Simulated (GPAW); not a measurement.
A run of GPAW 26.7.0:

File run.py:

```python
from ase import Atoms
from ase.eos import EquationOfState
from ase.io import Trajectory
from ase.units import GPa
from gpaw import GPAW, PW

atoms = Atoms(['Co', 'Mn'],
              cell=[[2.8536, 0.0, 0.0],
                    [0.0, 2.8536, 0.0],
                    [0.0, 0.0, 2.8536]],
              scaled_positions=[[0.5, 0.5, 0.5],
                                [0.0, 0.0, 0.0]],
              pbc=True)
atoms.set_initial_magnetic_moments([2.0, 4.0])

traj = Trajectory('eos.traj', 'w')
volumes, energies = [], []
for x in [0.94, 0.96, 0.98, 1.0, 1.02, 1.04, 1.06]:
    a = atoms.copy()
    a.set_cell(atoms.cell * x**(1 / 3), scale_atoms=True)
    calc = GPAW(mode=PW(600),
                xc='MGGA_X_R2SCAN+MGGA_C_R2SCAN',
                kpts={'size': (9, 9, 9), 'gamma': True},
                occupations={'name': 'fermi-dirac', 'width': 0.05},
                nbands=24,
                convergence={'density': 1e-05, 'energy': 1e-05},
                maxiter=150,
                txt=f'eos-{x:.2f}.txt')
    a.calc = calc
    energies.append(a.get_potential_energy(force_consistent=True))
    volumes.append(a.get_volume())
    p = -a.get_stress()[:3].mean() / GPa
    calc.write(f'eos-{x:.2f}.gpw')
    traj.write(a)
    print(f'{x:.2f} {volumes[-1]:10.4f} A^3 {energies[-1]:14.6f} eV {p:9.3f} GPa', flush=True)

v0, e0, B = EquationOfState(volumes, energies, eos='birchmurnaghan').fit()
print(f'V0 = {v0:.4f} A^3, E0 = {e0:.6f} eV, B0 = {B / GPa:.2f} GPa')
```

Potentials or basis: GPAW PAW data sets (gpaw-data 1.2.1), pw.

The run is started by

```bash
$ OMP_NUM_THREADS=1 python run.py
```

Hardware: 1 thread of Arm Neoverse V1 (shared host).

Problem. How long does it take, and how much memory?

Solution. Wall time 20 min on 1 thread of Arm Neoverse V1, with other jobs on the host, peak memory 1 GiB. Counts: scf iterations 147, plane waves 754, bands 24, k points 35.
